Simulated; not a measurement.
**CH7AlB2Si: a spread of methods and bases**

How do the results and run time of CH7AlB2Si respond when the settings are drawn wide?

Method: the settings change from run to run; program: unnamed code, Gaussian basis.

### 1 The geometry

An earlier PBE0-D4 in a triple-zeta def2 set relaxation fixed the geometry.

12 atoms, charge 0, spin multiplicity 1.

Atoms are counted from 1 here; the program's logs count them from 0.

Bond lengths: Si1–B2 1.983 Å, Si1–H6 1.492 Å, Si1–H7 1.492 Å, Si1–H8 1.491 Å, B2–B3 1.572 Å, B2–Al5 2.077 Å, B2–H9 1.267 Å, B3–C4 1.461 Å, B3–Al5 2.043 Å, C4–Al5 2.155 Å, C4–H10 1.094 Å, C4–H11 1.088 Å, Al5–H9 1.886 Å, Al5–H12 1.570 Å. Angles: B2–Si1–H6 112.3°, B2–Si1–H7 112.4°, B2–Si1–H8 110.9°, H6–Si1–H7 106.5°, H6–Si1–H8 107.1°, H7–Si1–H8 107.3°, Si1–B2–B3 135.6°, Si1–B2–Al5 147.1°, Si1–B2–H9 113.2°, B3–B2–Al5 66.4°, B3–B2–H9 109.3°, Al5–B2–H9 63.3°, B2–B3–C4 142.4°, B2–B3–Al5 68.7°, C4–B3–Al5 73.8°, B3–C4–Al5 65.6°, B3–C4–H10 122.2°, B3–C4–H11 122.0° and more.

### 2 rPW86-PBE/6-31G*

Set apart from the defaults: unrestricted orbitals.

The input, in.yaml:

```yaml
crystal:
  periodic: [false, false, false]
  atoms:
    - {symbol: Si, position_ang: [-2.330514, -0.618718, -0.131449]}
    - {symbol: B, position_ang: [-0.469995, 0.057753, -0.241029]}
    - {symbol: B, position_ang: [0.517849, 0.788515, 0.738726]}
    - {symbol: C, position_ang: [1.938928, 1.008619, 0.997478]}
    - {symbol: Al, position_ang: [1.528663, -0.383106, -0.595381]}
    - {symbol: H, position_ang: [-3.321625, 0.362358, -0.661717]}
    - {symbol: H, position_ang: [-2.523970, -1.878286, -0.907689]}
    - {symbol: H, position_ang: [-2.710391, -0.906561, 1.281101]}
    - {symbol: H, position_ang: [-0.059059, 0.198670, -1.431031]}
    - {symbol: H, position_ang: [2.527946, 0.335321, 1.626411]}
    - {symbol: H, position_ang: [2.391370, 1.995611, 0.925590]}
    - {symbol: H, position_ang: [2.587798, -1.015477, -1.567010]}
basis:
  gaussian: {orbitals: "6-31G*"}
magnetization: {spin_polarized: true, initial_magnetization: 0}
hamiltonian: {xc: {name: rPW86-PBE}}
output: {forces: true}
```

Run with:

```console
$ dft run in.yaml --threads 4 --pin off --events-out ev --progress --plain --max-ram 10444MiB
```

Log:

```text
Functional definition: rPW86-PBE
  name "rPW86-PBE"
  cite "Murray, Lee & Langreth, J. Chem. Theory Comput. 5, 2754 (2009) doi:10.1021/ct900365q"
  cite "Perdew, Burke & Ernzerhof, Phys. Rev. Lett. 77, 3865 (1996) doi:10.1103/PhysRevLett.77.3865"
  parent pbe
  exchange = rpw86_x
  correlation = pbe_c
1167 factors; their error is unknown
mean field evaluation 1: about -16986.8237 eV, gradient 4.2e1 eV
mean field evaluation 2: about -16964.2884 eV, gradient 6.7e1 eV
mean field evaluation 4: about -16996.7832 eV, gradient 8.8e0 eV
mean field evaluation 8: about -16997.3150 eV, gradient 1.5e-1 eV
mean field evaluation 16: about -16997.2297 eV, gradient 4.1e-4 eV
mean field -16997.22974825 eV, -624.6366721122 hartree, gradient 1.1e-5 eV, S^2 0.000000; 0 other end points of the search recorded, 0 dependent functions left out
the calculation of the forces begins
reference -16997.22988180 eV, -624.6366770198 hartree; 25, 25 occupied and 72, 72 virtual orbitals, 1167 factors
Total energy: -16997.22988180 eV, -624.6366770198 hartree
Atom 0 at    -2.330514    -0.618718    -0.131449 Å, force     0.062105     0.022613    -0.019654 eV/Å
Atom 1 at    -0.469995     0.057753    -0.241029 Å, force    -0.123799    -0.038209    -0.146230 eV/Å
Atom 2 at     0.517849     0.788515     0.738726 Å, force    -0.301457     0.139746     0.187139 eV/Å
Atom 3 at     1.938928     1.008619     0.997478 Å, force     0.255146     0.084117     0.092836 eV/Å
Atom 4 at     1.528663    -0.383106    -0.595381 Å, force     0.075421    -0.245363    -0.076292 eV/Å
Atom 5 at    -3.321625     0.362358    -0.661717 Å, force    -0.166216     0.115355    -0.060366 eV/Å
Atom 6 at    -2.523970    -1.878286    -0.907689 Å, force    -0.066148    -0.169479    -0.096174 eV/Å
Atom 7 at    -2.710391    -0.906561     1.281101 Å, force    -0.084351    -0.041611     0.180601 eV/Å
Atom 8 at    -0.059059     0.198670    -1.431031 Å, force    -0.074760    -0.001947    -0.128026 eV/Å
Atom 9 at     2.527946     0.335321     1.626411 Å, force     0.166990    -0.114402     0.186688 eV/Å
Atom 10 at     2.391370     1.995611     0.925590 Å, force     0.138925     0.278455     0.018348 eV/Å
Atom 11 at     2.587798    -1.015477    -1.567010 Å, force     0.118144    -0.029275    -0.138871 eV/Å
Dipole moment:     0.688231     0.054042     0.007226 e Å
```

Run time: 3.4 s. Hardware: 4 threads of Intel Xeon Platinum 8488C, shared host; peak memory 0.53 GiB.

Largest force 0.381 eV/Å, dipole 3.32 D, ⟨S²⟩ 0.000.

### 3 CCSD(T)/6-31G

Set apart from the defaults: charge -1, multiplicity 2, relativity set to scalar, the search for lower states set to off.

in.yaml, as its differences from that of step 2:

```diff
@@ -16,5 +16,7 @@
 basis:
-  gaussian: {orbitals: "6-31G*"}
-magnetization: {spin_polarized: true, initial_magnetization: 0}
-hamiltonian: {xc: {name: rPW86-PBE}}
-output: {forces: true}
+  gaussian: {orbitals: 6-31G}
+total_charge: -1
+magnetization: {spin_polarized: true, initial_magnetization: 1}
+hamiltonian: {xc: {name: HF}, pseudopotentials: {relativity: scalar}}
+correlation: {method: ccsd_t}
+scf: {lower_state_search: off}
```

Launched as before.

Log:

```text
Functional definition: HF
  name "HF"
  cite "Fock, Z. Phys. 61, 126 (1930) doi:10.1007/BF01340294"
  parent pbe
  exchange = exact_x
  correlation = 0
these checks for a lower state are left out or cut short: stability, starts, cluster_reference, orbital_swaps, neighbouring_geometries, increment
884 factors; integrals over basis functions are off by at most 2.2e-4 eV
mean field evaluation 1: about -16946.4390 eV, gradient 1.4e1 eV
mean field evaluation 2: about -16946.4459 eV, gradient 1.4e1 eV
mean field evaluation 4: about -16948.6666 eV, gradient 2.3e0 eV
mean field evaluation 8: about -16948.9003 eV, gradient 4.7e-1 eV
mean field evaluation 16: about -16948.9938 eV, gradient 1.1e-4 eV
mean field -16948.99378514 eV, -622.8640331634 hartree, gradient 1.8e-6 eV, S^2 0.839923; 0 other end points of the search recorded, 0 dependent functions left out
13 core orbitals not correlated: weight in the atoms' cores, before any rotation towards them, 1.000 or more for the frozen orbitals, at most 0.000 for the correlated occupied ones
reference -16948.99378514 eV, -622.8640331634 hartree; 13, 12 occupied and 41, 42 virtual orbitals, 884 factors
second order -8.38096857 eV of doubles, -0.00000000 eV of singles
cycle   1  -9.29048964 eV  change   -9.1e-1 eV  update   1.1e-1
cycle   2  -9.81320330 eV  change   -5.2e-1 eV  update   4.8e-2
cycle   3  -9.93394788 eV  change   -1.2e-1 eV  update   2.6e-2
cycle   4  -9.93978445 eV  change   -5.8e-3 eV  update   1.5e-2
cycle   5  -9.94413655 eV  change   -4.4e-3 eV  update   8.7e-3
cycle   6  -9.94790594 eV  change   -3.8e-3 eV  update   5.5e-3
cycle   7  -9.95049378 eV  change   -2.6e-3 eV  update   3.8e-3
cycle   8  -9.95210452 eV  change   -1.6e-3 eV  update   2.3e-3
cycle   9  -9.95209397 eV  change    1.1e-5 eV  update   1.4e-3
cycle  10  -9.95215114 eV  change   -5.7e-5 eV  update   9.0e-4
cycle  11  -9.95249973 eV  change   -3.5e-4 eV  update   7.4e-4
cycle  12  -9.95266034 eV  change   -1.6e-4 eV  update   6.2e-4
cycle  13  -9.95282262 eV  change   -1.6e-4 eV  update   4.9e-4
cycle  14  -9.95263372 eV  change    1.9e-4 eV  update   2.8e-4
cycle  15  -9.95253777 eV  change    9.6e-5 eV  update   1.4e-4
cycle  16  -9.95255944 eV  change   -2.2e-5 eV  update   7.1e-5
cycle  17  -9.95258913 eV  change   -3.0e-5 eV  update   4.3e-5
cycle  18  -9.95259130 eV  change   -2.2e-6 eV  update   2.3e-5
perturbative correction -0.37428729 eV, -0.0137548042 hartree
Total energy: -16959.32066374 eV, -623.2435389519 hartree
Relativity: scalar
Checks for a lower state left out: stability, starts, cluster_reference, orbital_swaps, neighbouring_geometries, increment
```

Run time: 2.4 s. Hardware: 4 threads of Intel Xeon Platinum 8488C, shared host; peak memory 0.53 GiB.

⟨S²⟩ 0.840, T1 0.031.

### 4 PBE-QIDH/pcseg-2

Set apart from the defaults: multiplicity 3, relativity set to scalar.

in.yaml, as its differences from that of step 3:

```diff
@@ -16,7 +16,5 @@
 basis:
-  gaussian: {orbitals: 6-31G}
-total_charge: -1
-magnetization: {spin_polarized: true, initial_magnetization: 1}
-hamiltonian: {xc: {name: HF}, pseudopotentials: {relativity: scalar}}
-correlation: {method: ccsd_t}
-scf: {lower_state_search: off}
+  gaussian: {orbitals: pcseg-2}
+magnetization: {spin_polarized: true, initial_magnetization: 2}
+hamiltonian: {xc: {name: PBE-QIDH}, pseudopotentials: {relativity: scalar}}
+output: {forces: true}
```

Same command.

Log:

```text
Functional definition: PBE-QIDH
  name "PBE-QIDH"
  cite "Brémond, Sancho-García, Pérez-Jiménez & Adamo, J. Chem. Phys. 141, 031101 (2014) doi:10.1063/1.4890314"
  cite "Perdew, Burke & Ernzerhof, Phys. Rev. Lett. 77, 3865 (1996) doi:10.1103/PhysRevLett.77.3865"
  parameter a = 3^(-1/3)
  parameter c = 1/3
  exchange = (1 - a)*pbe_x + a*exact_x
  correlation = (1 - c)*pbe_c + c*(mp2_os + mp2_ss)
1526 factors; integrals over basis functions are off by at most 1.1e-3 eV
mean field evaluation 1: about -16973.4894 eV, gradient 3.2e1 eV
mean field evaluation 2: about -16973.6960 eV, gradient 3.2e1 eV
mean field evaluation 4: about -16979.8703 eV, gradient 3.1e0 eV
mean field evaluation 8: about -16979.9928 eV, gradient 2.4e-1 eV
mean field evaluation 16: about -16980.0024 eV, gradient 9.4e-2 eV
mean field evaluation 32: about -16980.0099 eV, gradient 2.0e-1 eV
mean field -16980.06114521 eV, -624.0057375875 hartree, gradient 3.6e-6 eV, S^2 2.013997; 4 other end points of the search recorded, 0 dependent functions left out
13 core orbitals not correlated: weight in the atoms' cores, before any rotation towards them, 1.000 or more for the frozen orbitals, at most 0.000 for the correlated occupied ones
reference -16980.06116859 eV, -624.0057384467 hartree; 13, 11 occupied and 230, 232 virtual orbitals, 1526 factors
second order -17.12809415 eV of doubles, -0.00000000 eV of singles
the calculation of the forces begins
Total energy: -16985.77053330 eV, -624.2155537300 hartree
Relativity: scalar
Atom 0 at    -2.330514    -0.618718    -0.131449 Å, force    -0.572188    -0.318246     0.232012 eV/Å
Atom 1 at    -0.469995     0.057753    -0.241029 Å, force    -1.193945     0.044874    -1.115417 eV/Å
Atom 2 at     0.517849     0.788515     0.738726 Å, force    -0.237515     2.241118     1.997001 eV/Å
Atom 3 at     1.938928     1.008619     0.997478 Å, force    -0.028297    -0.906198    -0.359832 eV/Å
Atom 4 at     1.528663    -0.383106    -0.595381 Å, force     2.224543    -1.185913     0.244078 eV/Å
Atom 5 at    -3.321625     0.362358    -0.661717 Å, force     0.267423    -0.055997     0.045749 eV/Å
Atom 6 at    -2.523970    -1.878286    -0.907689 Å, force     0.142850     0.215257     0.083136 eV/Å
Atom 7 at    -2.710391    -0.906561     1.281101 Å, force     0.105832     0.072190    -0.229162 eV/Å
Atom 8 at    -0.059059     0.198670    -1.431031 Å, force    -0.145417    -0.452548     0.134705 eV/Å
Atom 9 at     2.527946     0.335321     1.626411 Å, force    -0.384826     0.157658     0.000103 eV/Å
Atom 10 at     2.391370     1.995611     0.925590 Å, force    -0.085688    -0.231010    -0.198189 eV/Å
Atom 11 at     2.587798    -1.015477    -1.567010 Å, force    -0.092771     0.418817    -0.834184 eV/Å
Dipole moment:     0.154510     0.250504    -0.149008 e Å
```

It took 32 s on 4 threads of Intel Xeon Platinum 8488C, shared host; peak memory 1.3 GiB.

Largest force 3.011 eV/Å, dipole 1.58 D, ⟨S²⟩ 2.014.

### 5 wB97/def2-TZVPD

in.yaml, as its differences from that of step 4:

```diff
@@ -16,5 +16,4 @@
 basis:
-  gaussian: {orbitals: pcseg-2}
-magnetization: {spin_polarized: true, initial_magnetization: 2}
-hamiltonian: {xc: {name: PBE-QIDH}, pseudopotentials: {relativity: scalar}}
+  gaussian: {orbitals: def2-TZVPD}
+hamiltonian: {xc: {name: wB97}}
 output: {forces: true}
```

The command is unchanged.

Log:

```text
Functional definition: wB97
  name "wB97"
  cite "Chai & Head-Gordon, J. Chem. Phys. 128, 084106 (2008) doi:10.1063/1.2834918"
  cite "Becke, J. Chem. Phys. 107, 8554 (1997) doi:10.1063/1.475007"
  parameter omega = 0.4/bohr
  parameter cx1 = 1.13116
  parameter cx2 = -2.74915
  parameter cx3 = 12.0900
  parameter cx4 = -5.71642
  parameter css1 = -2.55352
  parameter css2 = 11.8926
  parameter css3 = -26.9452
  parameter css4 = 17.0927
  parameter cos1 = 3.99051
  parameter cos2 = -17.0066
  parameter cos3 = 1.07292
  parameter cos4 = 8.88211
  # The coefficients of nought are those of the uniform gas.
  exchange = spin_sum(e_x_unif_sr(omega)*poly(b97_u_x, 1, cx1, cx2, cx3, cx4)) + exact_x_lr(omega)
  correlation = spin_sum(e_c_pw_same_spin*poly(b97_u_same, 1, css1, css2, css3, css4))
      + integral(e_c_pw_opposite_spin*poly(b97_u_opposite, 1, cos1, cos2, cos3, cos4))
1400 factors; their error is unknown
752 factors; integrals over basis functions are off by at most 1.8e-5 eV
mean field evaluation 1: about -16972.2563 eV, gradient 3.8e1 eV
mean field evaluation 2: about -16974.8398 eV, gradient 2.5e1 eV
mean field evaluation 4: about -16976.4905 eV, gradient 1.6e0 eV
mean field evaluation 8: about -16976.4991 eV, gradient 1.2e-1 eV
mean field evaluation 16: about -16976.4760 eV, gradient 5.9e-4 eV
mean field -16976.47599054 eV, -623.8739855835 hartree, gradient 3.3e-5 eV, S^2 0.000000; 0 other end points of the search recorded, 0 dependent functions left out
the calculation of the forces begins
reference -16976.47597332 eV, -623.8739849508 hartree; 25, 25 occupied and 235, 235 virtual orbitals, 1400 factors
Total energy: -16976.47597332 eV, -623.8739849508 hartree
Atom 0 at    -2.330514    -0.618718    -0.131449 Å, force    -0.093730    -0.029080     0.015813 eV/Å
Atom 1 at    -0.469995     0.057753    -0.241029 Å, force     0.022949    -0.103581    -0.051510 eV/Å
Atom 2 at     0.517849     0.788515     0.738726 Å, force    -0.055971    -0.065184    -0.021529 eV/Å
Atom 3 at     1.938928     1.008619     0.997478 Å, force     0.184387     0.035237    -0.029722 eV/Å
Atom 4 at     1.528663    -0.383106    -0.595381 Å, force    -0.041990     0.097104     0.017318 eV/Å
Atom 5 at    -3.321625     0.362358    -0.661717 Å, force     0.047899    -0.047299     0.026552 eV/Å
Atom 6 at    -2.523970    -1.878286    -0.907689 Å, force     0.003719     0.048189     0.037388 eV/Å
Atom 7 at    -2.710391    -0.906561     1.281101 Å, force     0.006919     0.006413    -0.061874 eV/Å
Atom 8 at    -0.059059     0.198670    -1.431031 Å, force     0.065624     0.068682    -0.005990 eV/Å
Atom 9 at     2.527946     0.335321     1.626411 Å, force    -0.036448    -0.022896    -0.003969 eV/Å
Atom 10 at     2.391370     1.995611     0.925590 Å, force    -0.012730    -0.005314    -0.020715 eV/Å
Atom 11 at     2.587798    -1.015477    -1.567010 Å, force    -0.090628     0.017729     0.098238 eV/Å
Dipole moment:     0.750910    -0.013786    -0.028130 e Å
```

Wall time 8 s (4 threads of Intel Xeon Platinum 8488C, shared host); peak memory 0.73 GiB.

Largest force 0.190 eV/Å, dipole 3.61 D.

### 6 r2SCAN0/6-31G*

Set apart from the defaults: density fitting with def2-universal-jkfit.

in.yaml, as its differences from that of step 5:

```diff
@@ -16,4 +16,4 @@
 basis:
-  gaussian: {orbitals: def2-TZVPD}
-hamiltonian: {xc: {name: wB97}}
+  gaussian: {orbitals: "6-31G*", fitting: {mean_field: def2-universal-jkfit}}
+hamiltonian: {xc: {name: r2SCAN0}}
 output: {forces: true}
```

The command is unchanged.

Log:

```text
Functional definition: r2SCAN0
  name "r2SCAN0"
  cite "Bursch, Neugebauer, Ehlert & Grimme, J. Chem. Phys. 156, 134105 (2022) doi:10.1063/5.0086040"
  cite "Furness, Kaplan, Ning, Perdew & Sun, J. Phys. Chem. Lett. 11, 8208 (2020) doi:10.1021/acs.jpclett.0c02405"
  cite "Furness, Kaplan, Ning, Perdew & Sun, J. Phys. Chem. Lett. 11, 9248 (2020) doi:10.1021/acs.jpclett.0c03077"
  parent r2scan
  parameter a = 0.25
  parameter k0 = 0.174
  parameter k1 = 0.065
  parameter a1 = 4.9479
  exchange = (1 - a)*r2scan_x(k0 = k0, k1 = k1, a1 = a1) + a*exact_x
  correlation = r2scan_c
607 factors; integrals over basis functions are off by at most 8.0e-2 eV
mean field evaluation 1: about -16967.0100 eV, gradient 4.1e1 eV
mean field evaluation 2: about -16965.7664 eV, gradient 4.4e1 eV
mean field evaluation 4: about -16971.8258 eV, gradient 2.7e0 eV
mean field evaluation 8: about -16971.8521 eV, gradient 2.1e-2 eV
mean field -16971.85213052 eV, -623.7040618619 hartree, gradient 2.0e-5 eV, S^2 0.000000; 0 other end points of the search recorded, 0 dependent functions left out
the calculation of the forces begins
reference -16971.85214256 eV, -623.7040623047 hartree; 25, 25 occupied and 72, 72 virtual orbitals, 607 factors
Total energy: -16971.85214256 eV, -623.7040623047 hartree
Atom 0 at    -2.330514    -0.618718    -0.131449 Å, force    -0.051891    -0.015566    -0.006937 eV/Å
Atom 1 at    -0.469995     0.057753    -0.241029 Å, force    -0.016663    -0.063294    -0.138266 eV/Å
Atom 2 at     0.517849     0.788515     0.738726 Å, force    -0.044758     0.064445     0.110427 eV/Å
Atom 3 at     1.938928     1.008619     0.997478 Å, force     0.181806    -0.000786    -0.005271 eV/Å
Atom 4 at     1.528663    -0.383106    -0.595381 Å, force    -0.002245    -0.033351    -0.004071 eV/Å
Atom 5 at    -3.321625     0.362358    -0.661717 Å, force     0.018193    -0.053886     0.030994 eV/Å
Atom 6 at    -2.523970    -1.878286    -0.907689 Å, force    -0.020028     0.048749     0.038146 eV/Å
Atom 7 at    -2.710391    -0.906561     1.281101 Å, force    -0.009608     0.007855    -0.061751 eV/Å
Atom 8 at    -0.059059     0.198670    -1.431031 Å, force    -0.013125     0.004723     0.027939 eV/Å
Atom 9 at     2.527946     0.335321     1.626411 Å, force    -0.029516     0.054575     0.017541 eV/Å
Atom 10 at     2.391370     1.995611     0.925590 Å, force    -0.014562    -0.023492     0.011456 eV/Å
Atom 11 at     2.587798    -1.015477    -1.567010 Å, force     0.002398     0.010028    -0.020205 eV/Å
Dipole moment:     0.726274     0.033174     0.002238 e Å
```

Run time: 1.4 s. Hardware: 4 threads of Intel Xeon Platinum 8488C, shared host; peak memory 0.53 GiB.

Largest force 0.182 eV/Å, dipole 3.49 D.

### 7 RPA/pcseg-2

Set apart from the defaults: the search for lower states set to off.

in.yaml, as its differences from that of step 6:

```diff
@@ -16,4 +16,5 @@
 basis:
-  gaussian: {orbitals: "6-31G*", fitting: {mean_field: def2-universal-jkfit}}
-hamiltonian: {xc: {name: r2SCAN0}}
-output: {forces: true}
+  gaussian: {orbitals: pcseg-2}
+hamiltonian: {xc: {name: PBE0}}
+correlation: {method: rpa}
+scf: {lower_state_search: off}
```

Launched as before.

Log:

```text
Functional definition: PBE0
  name "PBE0"
  cite "Adamo & Barone, J. Chem. Phys. 110, 6158 (1999) doi:10.1063/1.478522"
  cite "Perdew, Burke & Ernzerhof, Phys. Rev. Lett. 77, 3865 (1996) doi:10.1103/PhysRevLett.77.3865"
  parent pbe
  parameter a = 0.25
  parameter kappa = 0.804
  parameter beta = 0.06672455060314922
  exchange = (1 - a)*pbe_x(kappa = kappa, mu = beta*pi^2/3) + a*exact_x
  correlation = pbe_c(beta = beta)
these checks for a lower state are left out or cut short: stability, starts, cluster_reference, orbital_swaps, neighbouring_geometries, increment
1529 factors; integrals over basis functions are off by at most 1.1e-3 eV
mean field evaluation 1: about -16958.0212 eV, gradient 6.0e1 eV
mean field evaluation 2: about -16958.2621 eV, gradient 6.0e1 eV
mean field evaluation 4: about -16967.3834 eV, gradient 1.4e1 eV
mean field evaluation 8: about -16968.0721 eV, gradient 9.4e-1 eV
mean field evaluation 16: about -16968.0748 eV, gradient 4.8e-4 eV
mean field -16968.07479807 eV, -623.5652474548 hartree, gradient 2.8e-6 eV, S^2 0.000000; 0 other end points of the search recorded, 0 dependent functions left out
13 core orbitals not correlated: weight in the atoms' cores, before any rotation towards them, 1.000 or more for the frozen orbitals, at most 0.000 for the correlated occupied ones
reference -16927.71530663 eV, -622.0820635010 hartree; 12, 12 occupied and 231, 231 virtual orbitals, 1529 factors
Total energy: -16953.51991907 eV, -623.0303655175 hartree
Checks for a lower state left out: stability, starts, cluster_reference, orbital_swaps, neighbouring_geometries, increment
```

Wall time 3 s (4 threads of Intel Xeon Platinum 8488C, shared host); peak memory 0.64 GiB.

(Continued in part 2 of 2.)
